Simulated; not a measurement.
# SiO2: tests of the settings, part 2 of 4

The task, for SiO2: relax the cell with several choices of dispersion correction.

DFT PBE, scalar-relativistic, plane waves, PAW for the base; runs at other levels say so in their headings and inputs. Earlier steps stand in the parts before. Steps at another level of theory say so in their titles or inputs.

**4. Relaxation, dispersion correction: D3(BJ)+ATM**

Contents of input.yaml:

```yaml
crystal:
  lattice:
    - [3.9755720963, 2.29529762, 2.6165425814]
    - [-3.9755720963, 2.29529762, 2.6165425814]
    - [0.0, -4.59059524, 2.6165425814]
  atoms:
    - { symbol: Si, position: [0.71567092, 0.28432908, 0.5] }
    - { symbol: Si, position: [0.5, 0.71567092, 0.28432908] }
    - { symbol: Si, position: [0.28432908, 0.5, 0.71567092] }
    - { symbol: O, position: [0.30948823, 0.69051177, 0.5] }
    - { symbol: O, position: [0.5, 0.30948823, 0.69051177] }
    - { symbol: O, position: [0.69051177, 0.5, 0.30948823] }
    - { symbol: O, position: [0.0, 0.333518335, 0.666481665] }
    - { symbol: O, position: [0.666481665, 0.0, 0.333518335] }
    - { symbol: O, position: [0.333518335, 0.666481665, 0.0] }
basis:
  ecutwfc: 420
kpoints:
  mp_grid: { grid: [6, 6, 6] }
hamiltonian:
  xc: pbe
  dispersion: d3bjatm
scf:
  occupations: { method: gaussian, width: 0.02 }
output:
  forces: true
  stress: true
  eigenvalues: true
relax:
  adjacent_minimum: "off"
  f_tol: 0.01
  max_steps: 60
  cell: { stress_tol: 0.05 }
```

Run with:

```bash
dft run input.yaml --threads 2 --pin off --max-ram 5120MiB --backend cpu --events-out ev --progress --plain --runs-dir out
```

Standard output:

```text
Warning: RAYON_NUM_THREADS=2 ignored (pool sized by the plan → 2); use --threads N
Engine: dft, x86_64-unknown-linux-gnu
Pseudopotentials: kind: paw
Pseudopotential: Si, paw, valence charge 4, recommended cutoff 420 eV (normal), Si.paw
Pseudopotential: O, paw, valence charge 6, recommended cutoff 420 eV (normal), O.paw
Functional definition: PBE
  parameter kappa = 0.804
  parameter beta = 0.06672455060314922
  exchange = pbe_x(kappa = kappa, mu = beta*pi^2/3)
  correlation = pbe_c(beta = beta)
Crystal: 9 atoms, lattice volume = 143.258 Å³
Basis set: ecut = 420 eV, 2799 PW (Γ), exchange–correlation on 72×72×72 points (8 copies of the dense FFT grid, shifted against one another)
Bands: 33, of which v1, the nominal top of the filled ones, is band 24 counted from 1 (23 counted from 0)
Symmetry: 6 space group operations
Space group: R32 (ITA 155), of the structure as read, at distance tolerance 5.2e-5 Å
k-points: 32 of 216 (time reversal used)
Non-local potential: Si, projectors of the file, l = 0: 2, l = 1: 2, l = 2: 2
Non-local potential: O, projectors of the file, l = 0: 2, l = 1: 2, l = 2: 1
PAW form: soft (Blöchl's): semilocal exchange-correlation on the pseudo side does not see the compensation charge
PAW one-centre angular grid: Si, 110 points (default); XC on 64 Gauss nodes
PAW one-centre angular grid: O, 110 points (default); XC on 64 Gauss nodes
Initial density: superposition of atomic densities (neutral atoms: chi_scale 0, normalization atom), corrected by the library's trained network
Initial wavefunctions: pseudopotential atomic-orbital guess
Functional: x = pbe(κ = 0.804, μ = 0.2195149727645171), c = pbe(β = 0.06672455060314922)
SCF iter   1: F=—  HF=-5322.952632 eV  |F-HF|=—  |Δ(HF+E_count)|=         —  Δρ=2.13e-3  dr2=5.25e-3  ethr=1.77e-3  ⟨swp⟩=8.0  Hψ=5832  notcnv=0  defer=3
preconditioner: auto → Resta (q_TF=auto, 2.274 Å⁻¹)  ε∞=2.7  [insulator: Δε(μ)=5.679 eV  Ē_g=16.591 eV  σ=0.020 eV  W_gap=1.00  n_scr=24 (ndim 8)  ℏωp=21.5 eV  f_vac=0.297  D(μ)=0.00/eV (n_scr^D=0)  ε∞_Penn≈2.7]
SCF iter   2: F=—  HF=-5322.953010 eV  |F-HF|=—  |Δ(HF+E_count)|=   3.78e-4  Δρ=8.49e-4  dr2=7.83e-4  ethr=1.09e-5  ⟨swp⟩=2.9  Hψ=2115  notcnv=0  defer=93
SCF iter   3: F=—  HF=-5322.953446 eV  |F-HF|=—  |Δ(HF+E_count)|=   4.36e-4  Δρ=3.36e-4  dr2=1.86e-4  ethr=1.63e-6  ⟨swp⟩=2.0  Hψ=1717  notcnv=0  defer=93
SCF iter   4: F=—  HF=-5322.953548 eV  |F-HF|=—  |Δ(HF+E_count)|=   1.02e-4  Δρ=8.38e-5  dr2=1.32e-5  ethr=3.89e-7  ⟨swp⟩=2.0  Hψ=1578  notcnv=0  defer=93
SCF iter   5: F=—  HF=-5322.953216 eV  |F-HF|=—  |Δ(HF+E_count)|=   3.31e-4  Δρ=5.27e-5  dr2=2.97e-6  ethr=2.74e-8  ⟨swp⟩=2.0  Hψ=1539  notcnv=0  defer=93
SCF iter   6: F=—  HF=-5322.953215 eV  |F-HF|=—  |Δ(HF+E_count)|=   1.02e-6  Δρ=1.23e-5  dr2=2.19e-7  ethr=6.18e-9  ⟨swp⟩=2.0  Hψ=1580  notcnv=0  defer=93
SCF iter   7: F=-5322.953215 eV  HF=-5322.953215 eV  |F-HF|=1.26e-8  |Δ(HF+E_count)|=   1.11e-7  Δρ=2.44e-6  dr2=1.24e-8  ethr=2.08e-10  ⟨swp⟩=10.9  Hψ=5045  notcnv=0
SCF 1 converged in 7 iterations: F = -5322.953215 eV  dr2 = 1.24e-8
relax step   1: F+E_penalty+E_count = -5322.95321506 eV  Δ(F+E_penalty+E_count) = +0.000e0 eV  max|allowed force component| = 4.247e-1 eV/Å  Δτ_max = 0.0000 Å  P = +2.992 GPa  Ω = 143.258 Å³  (7 SCF iters, dr2 threshold 1.00e-7 eV, accepted)
Crystal: 9 atoms, lattice volume = 144.304 Å³
Initial density: handed on by an earlier stage of this run
Initial wavefunctions: those handed on with the density
iter 1 solved again at ethr=1.03e-5 eV; its pass at ethr=3.10e-3 eV (dr2=4.93e-3 eV) is discarded
SCF iter   1: F=—  HF=-5322.971805 eV  |F-HF|=—  |Δ(HF+E_count)|=         —  Δρ=1.83e-3  dr2=4.37e-3  ethr=1.03e-5  ⟨swp⟩=2.5  Hψ=4421  notcnv=0  defer=1
preconditioner: auto → Resta (q_TF=auto, 2.271 Å⁻¹)  ε∞=2.7  [insulator: Δε(μ)=5.647 eV  Ē_g=16.521 eV  σ=0.020 eV  W_gap=1.00  n_scr=24 (ndim 8)  ℏωp=21.4 eV  f_vac=0.295  D(μ)=0.00/eV (n_scr^D=0)  ε∞_Penn≈2.7]
SCF iter   2: F=—  HF=-5322.970394 eV  |F-HF|=—  |Δ(HF+E_count)|=   1.41e-3  Δρ=5.53e-4  dr2=4.60e-4  ethr=9.11e-6  ⟨swp⟩=2.2  Hψ=1926  notcnv=0
SCF iter   3: F=—  HF=-5322.969899 eV  |F-HF|=—  |Δ(HF+E_count)|=   4.95e-4  Δρ=2.21e-4  dr2=1.10e-4  ethr=9.59e-7  ⟨swp⟩=2.0  Hψ=1706  notcnv=0
SCF iter   4: F=—  HF=-5322.969855 eV  |F-HF|=—  |Δ(HF+E_count)|=   4.44e-5  Δρ=4.36e-5  dr2=4.84e-6  ethr=2.29e-7  ⟨swp⟩=2.7  Hψ=1818  notcnv=0
SCF iter   5: F=-5322.969852 eV  HF=-5322.969852 eV  |F-HF|=4.70e-7  |Δ(HF+E_count)|=   2.54e-6  Δρ=1.86e-5  dr2=4.47e-7  ethr=1.87e-9  ⟨swp⟩=8.7  Hψ=5437  notcnv=0
SCF 2 converged in 5 iterations: F = -5322.969852 eV  dr2 = 4.47e-7
relax step   2: F+E_penalty+E_count = -5322.96985170 eV  Δ(F+E_penalty+E_count) = -1.664e-2 eV  max|allowed force component| = 2.813e-1 eV/Å  Δτ_max = 0.0029 Å  P = +1.616 GPa  Ω = 144.304 Å³  energy of the carried Pulay correction = -3.161e-3 eV  (5 SCF iters, dr2 threshold 9.00e-7 eV, accepted)
Crystal: 9 atoms, lattice volume = 145.397 Å³
Basis set: ecut = 420 eV, 2811 PW (Γ), exchange–correlation on 72×72×72 points (8 copies of the dense FFT grid, shifted against one another)
iter 1 solved again at ethr=1.68e-5 eV; its pass at ethr=3.10e-3 eV (dr2=8.05e-3 eV) is discarded
SCF iter   1: F=—  HF=-5322.980998 eV  |F-HF|=—  |Δ(HF+E_count)|=         —  Δρ=2.41e-3  dr2=7.43e-3  ethr=1.68e-5  ⟨swp⟩=3.2  Hψ=4612  notcnv=0  defer=1
preconditioner: auto → Resta (q_TF=auto, 2.268 Å⁻¹)  ε∞=2.7  [insulator: Δε(μ)=5.571 eV  Ē_g=16.419 eV  σ=0.020 eV  W_gap=1.00  n_scr=24 (ndim 8)  ℏωp=21.3 eV  f_vac=0.294  D(μ)=0.00/eV (n_scr^D=0)  ε∞_Penn≈2.7]
SCF iter   2: F=—  HF=-5322.978548 eV  |F-HF|=—  |Δ(HF+E_count)|=   2.45e-3  Δρ=7.32e-4  dr2=8.97e-4  ethr=1.55e-5  ⟨swp⟩=2.4  Hψ=1938  notcnv=0
SCF iter   3: F=—  HF=-5322.977879 eV  |F-HF|=—  |Δ(HF+E_count)|=   6.69e-4  Δρ=2.70e-4  dr2=1.66e-4  ethr=1.87e-6  ⟨swp⟩=3.0  Hψ=1704  notcnv=0
SCF iter   4: F=—  HF=-5322.977814 eV  |F-HF|=—  |Δ(HF+E_count)|=   6.43e-5  Δρ=6.29e-5  dr2=9.31e-6  ethr=3.46e-7  ⟨swp⟩=2.3  Hψ=1620  notcnv=0
SCF iter   5: F=-5322.977809 eV  HF=-5322.977809 eV  |F-HF|=3.52e-7  |Δ(HF+E_count)|=   4.81e-6  Δρ=1.16e-5  dr2=2.79e-7  ethr=1.87e-9  ⟨swp⟩=7.2  Hψ=6007  notcnv=0
SCF 3 converged in 5 iterations: F = -5322.977809 eV  dr2 = 2.79e-7
relax step   3: F+E_penalty+E_count = -5322.97780908 eV  Δ(F+E_penalty+E_count) = -7.957e-3 eV  max|allowed force component| = 7.678e-2 eV/Å  Δτ_max = 0.0074 Å  P = -0.081 GPa  Ω = 145.397 Å³  energy of the carried Pulay correction = -6.438e-3 eV  (5 SCF iters, dr2 threshold 9.00e-7 eV, accepted)
[... 10 lines left out ...]
relax step   4: F+E_penalty+E_count = -5322.98224442 eV  Δ(F+E_penalty+E_count) = -4.435e-3 eV  max|allowed force component| = 8.263e-2 eV/Å  Δτ_max = 0.0127 Å  P = +0.039 GPa  Ω = 144.514 Å³  energy of the carried Pulay correction = -3.794e-3 eV  (6 SCF iters, dr2 threshold 3.68e-7 eV, accepted)
[... 9 lines left out ...]
relax step   5: F+E_penalty+E_count = -5322.98268046 eV  Δ(F+E_penalty+E_count) = -4.360e-4 eV  max|allowed force component| = 1.088e-2 eV/Å  Δτ_max = 0.0027 Å  P = -0.001 GPa  Ω = 144.442 Å³  energy of the carried Pulay correction = -3.576e-3 eV  (4 SCF iters, dr2 threshold 4.27e-7 eV, accepted)
[... 8 lines left out ...]
relax step   6: F+E_penalty+E_count = -5322.98261225 eV  Δ(F+E_penalty+E_count) = +6.821e-5 eV  max|allowed force component| = 2.688e-4 eV/Å  Δτ_max = 0.0004 Å  P = +0.000 GPa  Ω = 144.466 Å³  energy of the carried Pulay correction = -3.649e-3 eV  (4 SCF iters, dr2 threshold 7.40e-9 eV, accepted)
[... 10 lines left out ...]
relax step   7: F+E_penalty+E_count = -5322.98667317 eV  Δ(F+E_penalty+E_count) = -4.061e-3 eV  max|allowed force component| = 3.657e-4 eV/Å  Δτ_max = 0.0000 Å  P = +0.051 GPa  Ω = 144.466 Å³  stress off target by 7.67e-2 GPa  SCF on the basis re-selected at this cell (its energy is not comparable with the rows above)  (6 SCF iters)
[... 10 lines left out ...]
relax step   8: F+E_penalty+E_count = -5322.98643583 eV  Δ(F+E_penalty+E_count) = +2.373e-4 eV  max|allowed force component| = 3.843e-4 eV/Å  Δτ_max = 0.0007 Å  P = +0.002 GPa  Ω = 144.550 Å³  energy of the carried Pulay correction = -2.515e-4 eV  (5 SCF iters, dr2 threshold 1.47e-8 eV, accepted)
iter 1 solved again at ethr=4.14e-7 eV; its pass at ethr=3.10e-3 eV (dr2=1.99e-4 eV) is discarded
SCF iter   1: F=—  HF=-5322.986960 eV  |F-HF|=—  |Δ(HF+E_count)|=         —  Δρ=1.50e-5  dr2=2.48e-8  ethr=4.14e-7  ⟨swp⟩=3.6  Hψ=8645  notcnv=0
eigensolver tolerance schedule: the retry pair's looser diagonalisation over-reported the residual by 8021.17 of it (diagonalisation noise at an unbounded share of the residual, at the tolerance the schedule requests for it); recorded, not acted on — ethr = c·dr2/N_el stays at c = 1.0e-1
preconditioner: auto → Resta (q_TF=auto, 2.270 Å⁻¹)  ε∞=2.7  [insulator: Δε(μ)=5.581 eV  Ē_g=16.448 eV  σ=0.020 eV  W_gap=1.00  n_scr=24 (ndim 8)  ℏωp=21.4 eV  f_vac=0.290  D(μ)=0.00/eV (n_scr^D=0)  ε∞_Penn≈2.7]
SCF iter   2: F=—  HF=-5322.986632 eV  |F-HF|=—  |Δ(HF+E_count)|=   3.27e-4  Δρ=7.98e-6  dr2=1.00e-8  ethr=5.16e-11  ⟨swp⟩=3.7  Hψ=2837  notcnv=0
SCF iter   3: F=—  HF=-5322.986637 eV  |F-HF|=—  |Δ(HF+E_count)|=   4.33e-6  Δρ=4.70e-6  dr2=1.77e-9  ethr=2.09e-11  ⟨swp⟩=2.0  Hψ=1579  notcnv=0
SCF iter   4: F=—  HF=-5322.986639 eV  |F-HF|=—  |Δ(HF+E_count)|=   2.71e-6  Δρ=4.35e-7  dr2=1.16e-10  ethr=3.69e-12  ⟨swp⟩=2.0  Hψ=1624  notcnv=0
SCF iter   5: F=-5322.986639 eV  HF=-5322.986639 eV  |F-HF|=1.49e-9  |Δ(HF+E_count)|=   1.49e-8  Δρ=2.04e-7  dr2=2.65e-11  ethr=1.00e-12  ⟨swp⟩=5.1  Hψ=3654  notcnv=0
SCF 9 converged in 5 iterations: F = -5322.986639 eV  dr2 = 2.65e-11
relax step   9: F+E_penalty+E_count = -5322.98663935 eV  Δ(F+E_penalty+E_count) = -2.035e-4 eV  max|allowed force component| = 3.841e-4 eV/Å  Δτ_max = 0.0000 Å  P = +0.004 GPa  Ω = 144.550 Å³  stress off target by 4.98e-3 GPa  SCF on the basis re-selected at this cell (its energy is not comparable with the rows above)  (5 SCF iters)
basis re-selected at this cell: Δ(F+E_penalty+E_count) = -2.035e-4 eV, ΔP = +0.001 GPa vs the last step (what re-selecting the basis moved, of the pressure what is left beyond the Pulay correction that the steps carried, after the strain that the cell walked since its last selection, with what the two solves' SCF thresholds leave and, on support functions, any second-order correction that the steps lacked; it is no measure of the basis error at this ecutwfc). This SCF's stress stands 4.98e-3 GPa from its target on what of the cell is left free (relax.cell.stress_tol is 5.00e-2 GPa) and its largest allowed force component is 3.84e-4 eV/Å (relax.f_tol is 1.00e-2 eV/Å): within both
SCF converged after 5 iterations
Free energy (F): -5322.986639 eV
Harris-Foulkes:  -5322.986639 eV  (|F-HF|=1.49e-9)
Internal energy: -5322.986639 eV  (E = F + TS)
E sigma→0 (E₀):  -5322.986639 eV
Fermi energy:    3.095985 eV
--- Per-component energies (eV) ---
  E_band       = -308.728078
  E_kinetic    = 1204.601443
  E_local      = -3811.702847  (includes V_loc(G=0)·N_el)
  E_nonlocal   = 359.816545
  E_hartree    = 1439.018623
  E_xc         = -612.280215
  E_vxc        = -710.584980  (∫ρ·V_xc dr)
  E_paw        = -2492.951113  (= ΣΔE_a)
  E_vpaw       = -228.911080  (= ΣTr[D̂ρ^β])
  E_aug_tail   = 0.015468  (compensation charges beyond the density's cutoff)
  E_ewald      = -1408.573533
  E_disp       = -0.931011  (pairwise vdW)
  E_smearing   = -0.000000  (= −TS)
  E_closure    = -0.000000  (closes the sum)
  Σ components = -5322.986639   (vs F -5322.986639, Δ=0.00e0)
--- Forces (eV/Å), atoms counted from 1 ---
  atom   1  Si     0.00005120     0.00000000     0.00000000
  atom   2  Si    -0.00002560     0.00004434    -0.00000000
  atom   3  Si    -0.00002560    -0.00004434     0.00000000
  atom   4  O     -0.00011838     0.00000000     0.00000000
  atom   5  O      0.00005919    -0.00010252     0.00000000
  atom   6  O      0.00005919     0.00010252    -0.00000000
  atom   7  O     -0.00019204     0.00033262    -0.00000000
  atom   8  O     -0.00019204    -0.00033262     0.00000000
  atom   9  O      0.00038408     0.00000000     0.00000000
  max |Σ_I F_I| component: 1.35e-16 eV/Å
--- Stress (GPa, compression-positive) ---
        0.003289       0.000000       0.000000
        0.000000       0.003289      -0.000000
        0.000000      -0.000000       0.004983
  P = ⅓ Tr σ = 0.0039 GPa (0.039 kbar)
--- Band table (eV; the first three rows and the last of 32) ---
  k-point 0: bands = ["-18.9662", "-17.4468", "-17.4468", "-17.0108", "-16.8735", "-16.8735", "-7.9083", "-7.9083", "-5.2818", "-4.5390", "-4.5390", "-4.1719", "-3.4168", "-2.2636", "-2.2636", "-1.4599", "-1.4000", "-1.4000", "-1.3630", "-0.5916", "-0.5916", "-0.0596", "-0.0596", "0.3052", "5.8868", "9.4507", "9.5019", "9.6047", "9.6047", "10.4383", "10.4383", "11.1680", "11.3674"]
  k-point 1: bands = ["-18.9195", "-17.6687", "-17.2962", "-16.9999", "-16.9036", "-16.8441", "-8.1777", "-7.4969", "-5.2770", "-4.6377", "-4.4959", "-4.2138", "-3.4018", "-2.3033", "-2.1884", "-1.6187", "-1.4119", "-1.3902", "-1.3005", "-0.6311", "-0.5730", "-0.2431", "0.0599", "0.2380", "6.1499", "9.1919", "9.4362", "9.6848", "9.8579", "10.3890", "10.6555", "11.1442", "11.3401"]
  k-point 2: bands = ["-18.8037", "-17.9105", "-17.2216", "-16.9658", "-16.9190", "-16.8398", "-8.3213", "-7.0132", "-5.2977", "-4.7866", "-4.4801", "-4.3053", "-3.3754", "-2.3341", "-2.0904", "-1.8753", "-1.3724", "-1.3376", "-1.2853", "-0.6793", "-0.6029", "-0.4490", "0.0489", "0.2101", "6.8237", "8.6904", "9.1144", "9.8305", "10.2210", "10.5738", "11.0755", "11.2863", "11.4773"]
  k-point 31: bands = ["-18.1035", "-18.0396", "-18.0396", "-16.9507", "-16.8558", "-16.8558", "-7.0873", "-6.3345", "-6.3345", "-5.1474", "-4.4722", "-4.4722", "-3.3642", "-2.4934", "-2.0009", "-2.0009", "-1.7360", "-0.8414", "-0.8414", "-0.7418", "-0.7418", "-0.7054", "-0.4912", "-0.4912", "9.0264", "9.3907", "9.6003", "9.6003", "10.4384", "10.4384", "10.9843", "11.1245", "12.1794"]
--- Relaxed structure (7 steps of the walk, 7 accepted, 2 SCFs on fresh bases) ---
  F+E_penalty+E_count = -5322.98663935 eV   max|allowed force component| = 3.841e-4 eV/Å   (the final SCF, on the basis selected at the relaxed cell)
  cell:  # Å, volume = 144.5495 Å³
    - [3.98034640873187, 2.2980540705493055, 2.6338088067333105]
    - [-3.98034640873187, 2.2980540705493055, 2.6338088067333105]
    - [4.080366501747147e-19, -4.596108141098611, 2.6338088067333105]
  atoms:
    - { symbol: Si, position: [0.7160065298676579, 0.2839934701323421, 0.5] }
    - { symbol: Si, position: [0.5, 0.7160065298676579, 0.28399347013234216] }
    - { symbol: Si, position: [0.2839934701323421, 0.5, 0.7160065298676579] }
    - { symbol: O, position: [0.3071567363817299, 0.69284326361827, 0.5000000000000001] }
    - { symbol: O, position: [0.5, 0.30715673638172997, 0.69284326361827] }
    - { symbol: O, position: [0.69284326361827, 0.5, 0.30715673638172997] }
    - { symbol: O, position: [5.551115123125783e-17, 0.330820511705201, 0.669179488294799] }
    - { symbol: O, position: [0.669179488294799, 5.551115123125783e-17, 0.330820511705201] }
    - { symbol: O, position: [0.330820511705201, 0.669179488294799, 5.551115123125783e-17] }
```

Wall time 46 s (2 threads of Intel Xeon Platinum 8488C (Sapphire Rapids), shared host); peak memory 0.46 GiB.

The steps of the relaxation:

```csv
step,E - E(step 1) (eV/cell),largest force component (eV/Å),pressure (GPa),volume (Å³)
1,0.0000,0.4247,2.99,143.26
2,-0.0166,0.2813,1.62,144.30
3,-0.0246,0.0768,-0.08,145.40
4,-0.0290,0.0826,0.04,144.51
5,-0.0295,0.0109,0.00,144.44
6,-0.0294,0.0003,0.00,144.47
7,-0.0335,0.0004,0.05,144.47
8,-0.0332,0.0004,0.00,144.55
9,-0.0334,0.0004,0.00,144.55
```

Step 1 is the start. Steps 7, 9 each repeat the geometry before them on a plane-wave basis chosen anew, so the energy can jump there without any move.

Lengths and angles in the start's conventional setting:

|  | before | after | change |
| --- | --- | --- | --- |
| a (Å) | 7.951 | 7.961 | +0.1 % |
| b (Å) | 7.951 | 7.961 | +0.1 % |
| c (Å) | 7.850 | 7.901 | +0.7 % |
| volume (Å³/atom) | 15.92 | 16.06 | +0.9 % |
| shortest distance (Å) | 1.608 | 1.620 | +0.8 % |
| space group (0.01 Å) | R32 | R32 | same |

Forces and stress were held to the start's 6 operations: a distortion of lower symmetry was not tested.

This run gives -591.4430 eV/atom at zero smearing, volume 16.06 Å³/atom and a gap of 5.58 eV on the mesh.

(Part 2 of 4 ends here.)
